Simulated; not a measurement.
# A point defect in Si: S on a Si site, part 2 of 3

A defect calculation: S on a Si site in Si, supercell of 32 sites, in the charges +2, +1, 0.

DFT LDA, scalar-relativistic, plane waves, PAW.

### Step 7. Dielectric tensors of the host

File input.yaml:

```yaml
crystal:
  lattice:
    - [0.0, 2.7009711426, 2.7009711426]
    - [2.7009711426, 0.0, 2.7009711426]
    - [2.7009711426, 2.7009711426, 0.0]
  atoms:
    - { symbol: Si, position: [0.75, 0.75, 0.75] }
    - { symbol: Si, position: [0.5, 0.5, 0.5] }
basis:
  ecutwfc: 420
kpoints:
  mp_grid: { grid: [10, 10, 10] }
hamiltonian:
  xc: lda
scf:
  occupations: { method: fixed }
output: {}
phonons:
  method: dfpt
  dielectric: true
  rigid_motions: translations
```

Launch:

```sh
$ dft run input.yaml --threads 4 --pin off --max-ram 8192MiB --backend cpu --events-out ev --progress --plain --runs-dir out
```

The program printed:

```text
Warning: RAYON_NUM_THREADS=4 ignored (pool sized by the plan → 4); use --threads N
Engine: dft, aarch64-unknown-linux-gnu
Pseudopotentials: kind: paw
Pseudopotential: Si, paw, valence charge 4, recommended cutoff 420 eV (normal), Si.paw
Functional definition: SPW92
  exchange = slater_x
  correlation = pw_c
Crystal: 2 atoms, lattice volume = 39.408 Å³
Basis set: ecut = 420 eV, 749 PW (Γ), exchange–correlation on 64×64×64 points (8 copies of the dense FFT grid, shifted against one another)
Bands: 8, of which v1, the nominal top of the filled ones, is band 4 counted from 1 (3 counted from 0)
Symmetry: 48 space group operations
k-points: 171 of 1000 (irreducible under 4 space group operations, time reversal used)
Non-local potential: Si, projectors of the file, l = 0: 2, l = 1: 2, l = 2: 2
PAW form: soft (Blöchl's): semilocal exchange-correlation on the pseudo side does not see the compensation charge
PAW frozen core: Si, regenerated for the run's functional, and the local potential with it (the file was generated under x = pbe(κ = 0.804, μ = 0.2195149727645171), c = pbe(β = 0.06672455060314922))
PAW one-centre angular grid: Si, 110 points (default); XC on 64 Gauss nodes
Initial density: superposition of atomic densities (neutral atoms: chi_scale 0, normalization atom), corrected by the library's trained network
Initial wavefunctions: pseudopotential atomic-orbital guess
Functional: x = slater, c = lda
SCF iter   1: F=—  HF=-1217.296674 eV  |F-HF|=—  |Δ(HF+E_count)|=         —  Δρ=4.21e-3  dr2=4.12e-3  ethr=1.77e-3  ⟨swp⟩=4.2  Hψ=9820  notcnv=0  defer=315
preconditioner: auto → none  [insulator: Δε(μ)=0.463 eV  Ē_g=9.486 eV  n_scr=8 (ndim 8)  ℏωp=16.7 eV  f_vac=0.000  ε∞_Penn≈4.1]
SCF iter   2: F=—  HF=-1217.296074 eV  |F-HF|=—  |Δ(HF+E_count)|=   6.00e-4  Δρ=1.95e-3  dr2=8.64e-4  ethr=5.15e-5  ⟨swp⟩=1.9  Hψ=2970  notcnv=0  defer=323
SCF iter   3: F=—  HF=-1217.295908 eV  |F-HF|=—  |Δ(HF+E_count)|=   1.67e-4  Δρ=8.67e-5  dr2=2.63e-6  ethr=1.08e-5  ⟨swp⟩=2.3  Hψ=1889  notcnv=0  defer=331
SCF iter   4: F=—  HF=-1217.295907 eV  |F-HF|=—  |Δ(HF+E_count)|=   8.93e-7  Δρ=2.56e-5  dr2=2.73e-7  ethr=3.29e-8  ⟨swp⟩=2.1  Hψ=2051  notcnv=0  defer=127
SCF iter   5: F=—  HF=-1217.295908 eV  |F-HF|=—  |Δ(HF+E_count)|=   6.37e-7  Δρ=7.62e-6  dr2=1.73e-8  ethr=3.41e-9  ⟨swp⟩=2.0  Hψ=2052  notcnv=0  defer=74
SCF iter   6: F=-1217.295908 eV  HF=-1217.295908 eV  |F-HF|=2.27e-13  |Δ(HF+E_count)|=   5.26e-9  Δρ=1.86e-7  dr2=6.55e-12  ethr=1.25e-12  ⟨swp⟩=7.4  Hψ=10664  notcnv=0
SCF 1 converged in 6 iterations: F = -1217.295908 eV  dr2 = 6.55e-12
NSCF: frozen V_eff on 120 k-points
DFPT response loops at Γ: preconditioner auto → none (the input reference at scf.mixing.eps_inf says where Resta's filter doesn't serve); β = 0.50; Broyden in place of MSR1
── the response to a field inside a basis, on 10×10×10 k-points: an SCF that follows is theirs, and a resumed run solves both again ──
Bands: 5, of which v1, the nominal top of the filled ones, is band 4 counted from 1 (3 counted from 0)
k-points: 110 of 1000 (irreducible under 12 space group operations)
[... 2 lines left out ...]
Eigensolver: Dense (110 Hₖ)
[... 3 lines left out ...]
SCF 1 converged in 2 iterations: F = -1217.296611 eV  dr2 = 6.88e-8
DFPT response loops at Γ: mixed as the last ones told, above
WARN: field response: ε∞ stands inside a basis, on 10×10×10 points; the force constants stand on the 10×10×10 k-mesh, whose period is 12.73 times the interband length at k = (0.0000, 0.0000, 0.0000), direct gap 2.533 eV, under 14: take them and everything formed from them as unconverged, and compare with a denser kpoints.mp_grid
SCF converged after 6 iterations
Free energy (F): -1217.295908 eV
Harris-Foulkes:  -1217.295908 eV  (|F-HF|=2.27e-13)
Internal energy: -1217.295908 eV  (E = F + TS)
E sigma→0 (E₀):  -1217.295908 eV
Fermi energy:    6.219024 eV
--- Per-component energies (eV) ---
  E_band       = 8.796600
  E_kinetic    = 81.471362
  E_local      = -55.917322  (includes V_loc(G=0)·N_el)
  E_nonlocal   = 54.267352
  E_hartree    = 14.688459
  E_xc         = -109.860488
  E_vxc        = -94.575136  (∫ρ·V_xc dr)
  E_paw        = -972.365522  (= ΣΔE_a)
  E_vpaw       = -5.826581  (= ΣTr[D̂ρ^β])
  E_aug_tail   = 0.000011  (compensation charges beyond the density's cutoff)
  E_ewald      = -229.748422
  E_core_change = 0.168661  (= ΣΔE_core)
  E_smearing   = -0.000000  (= −TS)
  E_closure    = 0.000000  (closes the sum)
  Σ components = -1217.295908   (vs F -1217.295908, Δ=0.00e0)
--- Band table (eV; the first three rows and the last of 171) ---
  k-point 0: bands = ["-5.8553", "6.2190", "6.2190", "6.2190", "8.7518", "8.7518", "8.7518", "9.5820"]
  k-point 1: bands = ["-5.7226", "5.0575", "6.0168", "6.0168", "8.7571", "9.0485", "9.0485", "10.5033"]
  k-point 2: bands = ["-5.3305", "3.1726", "5.6313", "5.6313", "8.3902", "9.5588", "9.5588", "12.2504"]
  k-point 170: bands = ["-2.1325", "-0.8986", "1.9853", "2.9007", "9.8023", "10.1565", "11.5640", "12.0360"]
--- Phonons (Γ-DFPT): 1 representative perturbation + reference, on 171 of 1000 k-points (Σ response iterations 3) ---
  k mesh reduced under 4 symmetry operations, with k and −k counted as one. Each operation leaves every solved perturbation unchanged. A smaller set is not considered because the run solves the response to a homogeneous field
  ASR residual: 6.494e-5 → 0.000e0 eV/Å²; symmetrization residual: 2.523e-14 eV/Å²
  ASR residual per site (eV/Å²): 6.49e-5 6.49e-5
  Γ frequencies (cm⁻¹): 0.00 0.00 0.00 513.11 513.11 513.11
  ε∞ (high-frequency dielectric tensor):
       13.263737    -0.000000     0.000000
       -0.000000    13.263737    -0.000000
        0.000000    -0.000000    13.263737
  ε⁰ (static dielectric tensor: ions relaxed, cell fixed):
       13.263737    -0.000000     0.000000
       -0.000000    13.263737    -0.000000
        0.000000    -0.000000    13.263737
  ε⁰ − ε∞ (ionic part):
        0.000000    -0.000000    -0.000000
       -0.000000     0.000000    -0.000000
       -0.000000    -0.000000     0.000000
  softest optical mode at Γ: 513.11 cm⁻¹; the repairs (sum rule, projections) moved no ω² at Γ by more than (0.79 cm⁻¹)²
  Born effective charges Z* (e; rows j = field, columns β = displacement):
    site 0:
         0.00000    0.00000   -0.00000
         0.00000   -0.00000    0.00000
        -0.00000    0.00000   -0.00000
    site 1:
        -0.00000   -0.00000    0.00000
        -0.00000    0.00000   -0.00000
         0.00000   -0.00000    0.00000
  Z* charge neutrality: 3.465e-4 e pre-enforcement
  solved inside a basis spanned on kpoints, on 10×10×10 k-points, its susceptibility summed on 14×14×14: ε∞ is read to err by 4.0e-2, Z* by 4.3e-3 e (field_mesh: kpoints solves on kpoints)
  optical modes at Γ without the LO–TO term, one row a degenerate level:
      ω (cm⁻¹)  modes    IR ((D/Å)²/amu)
        513.11      3             0.0000
  optical modes at Γ + LO–TO along q̂ = [1.0000, 0.0000, 0.0000]:
      ω (cm⁻¹)  modes    IR ((D/Å)²/amu)
        513.11      3             0.0000
  optical modes at Γ + LO–TO along q̂ = [0.0000, 1.0000, 0.0000]:
      ω (cm⁻¹)  modes    IR ((D/Å)²/amu)
        513.11      3             0.0000
  optical modes at Γ + LO–TO along q̂ = [0.0000, 0.0000, 1.0000]:
      ω (cm⁻¹)  modes    IR ((D/Å)²/amu)
        513.11      3             0.0000
```

It took 8.6 s on 4 threads of Arm Neoverse V1, shared host; peak memory 0.48 GiB.

The static tensor (mean 13.26) goes into the defect inputs, where it screens the image charges.

### Step 8. Reference: the perfect crystal in the supercell

File input.yaml:

```yaml
crystal:
  lattice:
    - [5.4019422852, -5.4019422852, 5.4019422852]
    - [5.4019422852, 5.4019422852, -5.4019422852]
    - [-5.4019422852, 5.4019422852, 5.4019422852]
  atoms:
    - { symbol: Si, position: [0.0, 0.5, 0.75] }
    - { symbol: Si, position: [0.25, 0.25, 0.75] }
    - { symbol: Si, position: [0.5, 0.0, 0.75] }
    - { symbol: Si, position: [0.75, 0.5, 0.0] }
    - { symbol: Si, position: [0.75, 0.75, 0.75] }
    - { symbol: Si, position: [0.0, 0.25, 0.0] }
    - { symbol: Si, position: [0.25, 0.0, 0.0] }
    - { symbol: Si, position: [0.5, 0.5, 0.25] }
    - { symbol: Si, position: [0.5, 0.75, 0.0] }
    - { symbol: Si, position: [0.75, 0.25, 0.25] }
    - { symbol: Si, position: [0.0, 0.0, 0.25] }
    - { symbol: Si, position: [0.25, 0.5, 0.5] }
    - { symbol: Si, position: [0.25, 0.75, 0.25] }
    - { symbol: Si, position: [0.5, 0.25, 0.5] }
    - { symbol: Si, position: [0.75, 0.0, 0.5] }
    - { symbol: Si, position: [0.0, 0.75, 0.5] }
    - { symbol: Si, position: [0.75, 0.25, 0.5] }
    - { symbol: Si, position: [0.0, 0.0, 0.5] }
    - { symbol: Si, position: [0.25, 0.75, 0.5] }
    - { symbol: Si, position: [0.5, 0.25, 0.75] }
    - { symbol: Si, position: [0.5, 0.5, 0.5] }
    - { symbol: Si, position: [0.75, 0.0, 0.75] }
    - { symbol: Si, position: [0.0, 0.75, 0.75] }
    - { symbol: Si, position: [0.25, 0.25, 0.0] }
    - { symbol: Si, position: [0.25, 0.5, 0.75] }
    - { symbol: Si, position: [0.5, 0.0, 0.0] }
    - { symbol: Si, position: [0.75, 0.75, 0.0] }
    - { symbol: Si, position: [0.0, 0.25, 0.25] }
    - { symbol: Si, position: [0.0, 0.5, 0.0] }
    - { symbol: Si, position: [0.25, 0.0, 0.25] }
    - { symbol: Si, position: [0.5, 0.75, 0.25] }
    - { symbol: Si, position: [0.75, 0.5, 0.25] }
basis:
  ecutwfc: 420
  xc_grid: 2
kpoints:
  mp_grid: { grid: [3, 3, 3], shift: [0.0, 0.0, 0.0] }
hamiltonian:
  xc: lda
scf:
  occupations: { method: gaussian, width: 0.02 }
output:
  forces: true
  stress: true
  eigenvalues: true
  write_density: true
  write_potential: true
  elf: true
  volumetric_format: npy
```

Launch:

```sh
$ dft run input.yaml --threads 4 --pin off --max-ram 8192MiB --backend cpu --events-out ev --progress --plain --runs-dir out
```

The program printed:

```text
Warning: RAYON_NUM_THREADS=4 ignored (pool sized by the plan → 4); use --threads N
Engine: dft, aarch64-unknown-linux-gnu
Pseudopotentials: kind: paw
Pseudopotential: Si, paw, valence charge 4, recommended cutoff 420 eV (normal), Si.paw
Functional definition: SPW92
  exchange = slater_x
  correlation = pw_c
Crystal: 32 atoms, lattice volume = 630.536 Å³
Basis set: ecut = 420 eV, 12215 PW (Γ), exchange–correlation on 128×128×128 points (8 copies of the dense FFT grid, shifted against one another)
Bands: 96, of which v1, the nominal top of the filled ones, is band 64 counted from 1 (63 counted from 0)
Symmetry: 768 space group operations
Space group: Fd-3m (ITA 227), of the structure as read, at distance tolerance 8.6e-5 Å
k-points: 4 of 27
Non-local potential: Si, projectors of the file, l = 0: 2, l = 1: 2, l = 2: 2
PAW form: soft (Blöchl's): semilocal exchange-correlation on the pseudo side does not see the compensation charge
PAW frozen core: Si, regenerated for the run's functional, and the local potential with it (the file was generated under x = pbe(κ = 0.804, μ = 0.2195149727645171), c = pbe(β = 0.06672455060314922))
PAW one-centre angular grid: Si, 110 points (default); XC on 64 Gauss nodes
Initial density: superposition of atomic densities (neutral atoms: chi_scale 0, normalization atom), corrected by the library's trained network
Initial wavefunctions: pseudopotential atomic-orbital guess
Functional: x = slater, c = lda
SCF iter   1: F=—  HF=-19476.755438 eV  |F-HF|=—  |Δ(HF+E_count)|=         —  Δρ=4.20e-3  dr2=6.56e-2  ethr=1.77e-3  ⟨swp⟩=6.5  Hψ=1845  notcnv=0  defer=22
preconditioner: auto → Resta (q_TF=auto, 2.092 Å⁻¹)  ε∞=5.5  [insulator: Δε(μ)=0.586 eV  Ē_g=7.864 eV  σ=0.020 eV  W_gap=1.00  n_scr=86 (ndim 8)  ℏωp=16.7 eV  f_vac=0.000  D(μ)=0.00/eV (n_scr^D=0)  ε∞_Penn≈5.5]
SCF iter   2: F=—  HF=-19476.746658 eV  |F-HF|=—  |Δ(HF+E_count)|=   8.78e-3  Δρ=2.35e-3  dr2=2.13e-2  ethr=5.12e-5  ⟨swp⟩=1.5  Hψ=456  notcnv=0  defer=63
SCF iter   3: F=—  HF=-19476.741971 eV  |F-HF|=—  |Δ(HF+E_count)|=   4.69e-3  Δρ=1.28e-4  dr2=1.36e-4  ethr=1.67e-5  ⟨swp⟩=2.2  Hψ=535  notcnv=0  defer=64
SCF iter   4: F=—  HF=-19476.741949 eV  |F-HF|=—  |Δ(HF+E_count)|=   2.16e-5  Δρ=2.97e-5  dr2=6.14e-6  ethr=1.06e-7  ⟨swp⟩=2.5  Hψ=554  notcnv=0  defer=64
SCF iter   5: F=—  HF=-19476.742200 eV  |F-HF|=—  |Δ(HF+E_count)|=   2.51e-4  Δρ=7.57e-6  dr2=2.90e-7  ethr=4.80e-9  ⟨swp⟩=2.0  Hψ=529  notcnv=0  defer=64
SCF iter   6: F=-19476.742200 eV  HF=-19476.742200 eV  |F-HF|=5.53e-10  |Δ(HF+E_count)|=   1.68e-7  Δρ=5.77e-7  dr2=1.85e-9  ethr=7.81e-11  ⟨swp⟩=14.5  Hψ=2811  notcnv=0
SCF 1 converged in 6 iterations: F = -19476.742200 eV  dr2 = 1.85e-9
SCF converged after 6 iterations
Free energy (F): -19476.742200 eV
Harris-Foulkes:  -19476.742200 eV  (|F-HF|=5.53e-10)
Internal energy: -19476.742200 eV  (E = F + TS)
E sigma→0 (E₀):  -19476.742200 eV
Fermi energy:    6.506616 eV
--- Per-component energies (eV) ---
  E_band       = 140.706367
  E_kinetic    = 1303.487542
  E_local      = -894.626895  (includes V_loc(G=0)·N_el)
  E_nonlocal   = 868.291796
  E_hartree    = 234.981460
  E_xc         = -1757.767734
  E_vxc        = -1513.198755  (∫ρ·V_xc dr)
  E_paw        = -15557.832383  (= ΣΔE_a)
  E_vpaw       = -93.209467  (= ΣTr[D̂ρ^β])
  E_aug_tail   = 0.000177  (compensation charges beyond the density's cutoff)
  E_ewald      = -3675.974746
  E_core_change = 2.698583  (= ΣΔE_core)
  E_smearing   = -0.000000  (= −TS)
  E_closure    = 0.000000  (closes the sum)
  Σ components = -19476.742200   (vs F -19476.742200, Δ=0.00e0)
--- Forces (eV/Å), atoms counted from 1 ---
  atom   1  Si     0.00000000    -0.00000000     0.00000000
  atom   2  Si    -0.00000000     0.00000000     0.00000000
  atom   3  Si     0.00000000    -0.00000000     0.00000000
  atom   4  Si     0.00000000    -0.00000000     0.00000000
  atom   5  Si     0.00000000    -0.00000000     0.00000000
  atom   6  Si     0.00000000    -0.00000000     0.00000000
  atom   7  Si     0.00000000     0.00000000     0.00000000
  atom   8  Si     0.00000000    -0.00000000     0.00000000
  atom   9  Si     0.00000000    -0.00000000     0.00000000
  atom  10  Si     0.00000000    -0.00000000    -0.00000000
  atom  11  Si     0.00000000    -0.00000000     0.00000000
  atom  12  Si     0.00000000    -0.00000000     0.00000000
  atom  13  Si    -0.00000000     0.00000000     0.00000000
  atom  14  Si     0.00000000    -0.00000000     0.00000000
  atom  15  Si     0.00000000    -0.00000000     0.00000000
  atom  16  Si     0.00000000    -0.00000000    -0.00000000
  atom  17  Si    -0.00000000     0.00000000    -0.00000000
  atom  18  Si    -0.00000000     0.00000000    -0.00000000
  atom  19  Si    -0.00000000     0.00000000    -0.00000000
  atom  20  Si    -0.00000000    -0.00000000     0.00000000
  atom  21  Si    -0.00000000     0.00000000    -0.00000000
  atom  22  Si    -0.00000000     0.00000000    -0.00000000
  atom  23  Si    -0.00000000     0.00000000    -0.00000000
  atom  24  Si    -0.00000000     0.00000000     0.00000000
  atom  25  Si    -0.00000000     0.00000000    -0.00000000
  atom  26  Si    -0.00000000    -0.00000000     0.00000000
  atom  27  Si    -0.00000000     0.00000000    -0.00000000
  atom  28  Si    -0.00000000     0.00000000    -0.00000000
  atom  29  Si    -0.00000000     0.00000000    -0.00000000
  atom  30  Si    -0.00000000     0.00000000    -0.00000000
  atom  31  Si    -0.00000000    -0.00000000    -0.00000000
  atom  32  Si    -0.00000000     0.00000000    -0.00000000
  max |Σ_I F_I| component: 4.30e-17 eV/Å
--- Stress (GPa, compression-positive) ---
        0.001800       0.000000       0.000000
       -0.000000       0.001800       0.000000
        0.000000       0.000000       0.001800
  P = ⅓ Tr σ = 0.0018 GPa (0.018 kbar)
--- Band table (eV) ---
[... 4 lines left out ...]
```

It took 8.9 s on 4 threads of Arm Neoverse V1, shared host; peak memory 1.7 GiB.

Density in a lattice plane of the grid's cell (edges 9.36 and 9.36 Å, at 0.000 of the third edge), which holds Si.

Ten even steps from '0' (0.02 e/Å³) to '9' (0.58 e/Å³):
```
001364367774564100000000
001355433358974211122110
001121111247985333455310
000000000146547776346310
000000000252039993025200
000000001364367774574100
122110001355433358974211
455310001122111247985333
346310000000000147547776
025200000000000252039993
574100000000001364367774
984211122110001355433358
985333455310001122111248
547776346310000000000147
039993025200000000000252
367774564100000000001364
433358974211112110001355
111247985333455310001122
000146547776345310000000
000252039993025200000000
```
Columns run along the first of these edges and rows up along the second, over one cell in 24 and 20 even steps from the bottom left corner. Atoms in the plane (fractional): Si at (0.50, 0.75), Si at (0.25, 1.00), Si at (1.00, 0.25), Si at (0.75, 0.50), Si at (1.00, 0.50), Si at (0.75, 0.75), Si at (0.50, 1.00), Si at (0.25, 0.25).

ELF in the same plane.

Values, 12 rows by 12 columns:
```
0.03 0.29 0.64 0.42 0.75 0.66 0.89 0.75 0.15 0.16 0.29 0.15
0.03 0.14 0.29 0.16 0.15 0.75 0.89 0.66 0.75 0.42 0.64 0.29
0.01 0.03 0.03 0.02 0.16 0.41 0.43 0.88 0.88 0.44 0.42 0.16
0.16 0.29 0.15 0.03 0.29 0.64 0.42 0.75 0.66 0.88 0.75 0.15
0.40 0.64 0.29 0.03 0.15 0.29 0.16 0.16 0.75 0.88 0.66 0.75
0.46 0.43 0.16 0.02 0.03 0.03 0.02 0.16 0.42 0.43 0.89 0.89
0.89 0.75 0.15 0.16 0.29 0.15 0.03 0.29 0.64 0.41 0.75 0.66
0.89 0.66 0.75 0.42 0.64 0.29 0.03 0.15 0.29 0.16 0.15 0.75
0.48 0.89 0.89 0.44 0.42 0.16 0.02 0.03 0.03 0.02 0.16 0.42
0.41 0.75 0.66 0.89 0.75 0.15 0.16 0.29 0.15 0.03 0.29 0.64
0.16 0.15 0.75 0.89 0.66 0.75 0.43 0.64 0.29 0.03 0.14 0.29
0.01 0.16 0.41 0.48 0.89 0.89 0.46 0.40 0.16 0.01 0.03 0.03
```
Columns run along the first of these edges and rows up along the second, over one cell in 12 and 12 even steps from the bottom left corner. Atoms in the plane (fractional): Si at (0.50, 0.75), Si at (0.25, 1.00), Si at (1.00, 0.25), Si at (0.75, 0.50), Si at (1.00, 0.50), Si at (0.75, 0.75), Si at (0.50, 1.00), Si at (0.25, 0.25).

Both are smooth fields of the valence electrons: close to the nuclei they are not physical.

Maxima of ELF outside the ion cores: 0.95 on the Si–Si line, 1.2 Å from Si.

The supercell's rows, in vectors of the relaxed cell: -1 3 -1; -1 -1 3; 3 -1 -1.

### Step 9. Setting up the defect

The atom at (0.000, 0.500, 0.750) of the supercell is replaced. A small random displacement (spread 0.06 Å) lets the symmetry of the site break. Its neighbours are 4 Si at 2.34 Å.

### Step 10. Relaxing the defect, charge 0

Edit input.yaml of step 8 so:

```diff
@@ -6,3 +6,3 @@
   atoms:
-    - { symbol: Si, position: [0.0, 0.5, 0.75] }
+    - { symbol: S, position: [-0.0034202487, 0.5069468041, 0.7458661739] }
     - { symbol: Si, position: [0.25, 0.25, 0.75] }
@@ -22,3 +22,3 @@
     - { symbol: Si, position: [0.0, 0.75, 0.5] }
-    - { symbol: Si, position: [0.75, 0.25, 0.5] }
+    - { symbol: Si, position: [0.7334895501, 0.2352186322, 0.4981788995] }
     - { symbol: Si, position: [0.0, 0.0, 0.5] }
@@ -28,5 +28,5 @@
     - { symbol: Si, position: [0.75, 0.0, 0.75] }
-    - { symbol: Si, position: [0.0, 0.75, 0.75] }
+    - { symbol: Si, position: [-0.0085599016, 0.7391603286, 0.742436203] }
     - { symbol: Si, position: [0.25, 0.25, 0.0] }
-    - { symbol: Si, position: [0.25, 0.5, 0.75] }
+    - { symbol: Si, position: [0.2493581273, 0.4987714047, 0.7540899366] }
     - { symbol: Si, position: [0.5, 0.0, 0.0] }
@@ -34,3 +34,3 @@
     - { symbol: Si, position: [0.0, 0.25, 0.25] }
-    - { symbol: Si, position: [0.0, 0.5, 0.0] }
+    - { symbol: Si, position: [0.0070246379, 0.5081269755, -0.0042797836] }
     - { symbol: Si, position: [0.25, 0.0, 0.25] }
@@ -38,2 +38,10 @@
     - { symbol: Si, position: [0.75, 0.5, 0.25] }
+  host:
+    lattice:
+      - [0.0, 2.7009711426, 2.7009711426]
+      - [2.7009711426, 0.0, 2.7009711426]
+      - [2.7009711426, 2.7009711426, 0.0]
+    atoms:
+      - { symbol: Si, position: [0.75, 0.75, 0.75] }
+      - { symbol: Si, position: [0.5, 0.5, 0.5] }
 basis:
@@ -49,4 +57,7 @@
   forces: true
-  stress: true
+  stress: false
   eigenvalues: true
+  charged_corrections:
+    defect_position: [0.0, 0.5, 0.75]
+    epsilon: [[13.2637, 0.0, 0.0], [0.0, 13.2637, 0.0], [0.0, 0.0, 13.2637]]
   write_density: true
@@ -55 +66,5 @@
   volumetric_format: npy
+relax:
+  adjacent_minimum: "off"
+  f_tol: 0.025
+  max_steps: 45
```

Launch:

```sh
$ dft run input.yaml --threads 4 --pin off --max-ram 8192MiB --backend cpu --events-out ev --progress --plain --runs-dir out
```

The program printed (excerpt; [...] marks lines left out):

```text
Warning: RAYON_NUM_THREADS=4 ignored (pool sized by the plan → 4); use --threads N
[...]
Pseudopotentials: kind: paw
Pseudopotential: S, paw, valence charge 6, recommended cutoff 420 eV (normal), S.paw
Pseudopotential: Si, paw, valence charge 4, recommended cutoff 420 eV (normal), Si.paw
Functional definition: SPW92
[...]
Crystal: 32 atoms, lattice volume = 630.536 Å³
[...]
Fermi energy:    6.795809 eV
[...]
--- Forces (eV/Å), atoms counted from 1 ---
  atom   1  S      0.00198805     0.00041936    -0.00014869
  atom   2  Si    -0.00091957     0.00019776    -0.00041182
  atom   3  Si    -0.00040233     0.00026595     0.00015794
  atom   4  Si     0.00076065     0.00100926    -0.00003257
  atom   5  Si    -0.00174811    -0.00049803     0.00084229
  atom   6  Si     0.00083539     0.00024934     0.00025917
  atom   7  Si     0.00004881     0.00000983     0.00011976
  atom   8  Si    -0.00013542    -0.00020599    -0.00030321
[...]
```

[end of part 2 of 3]
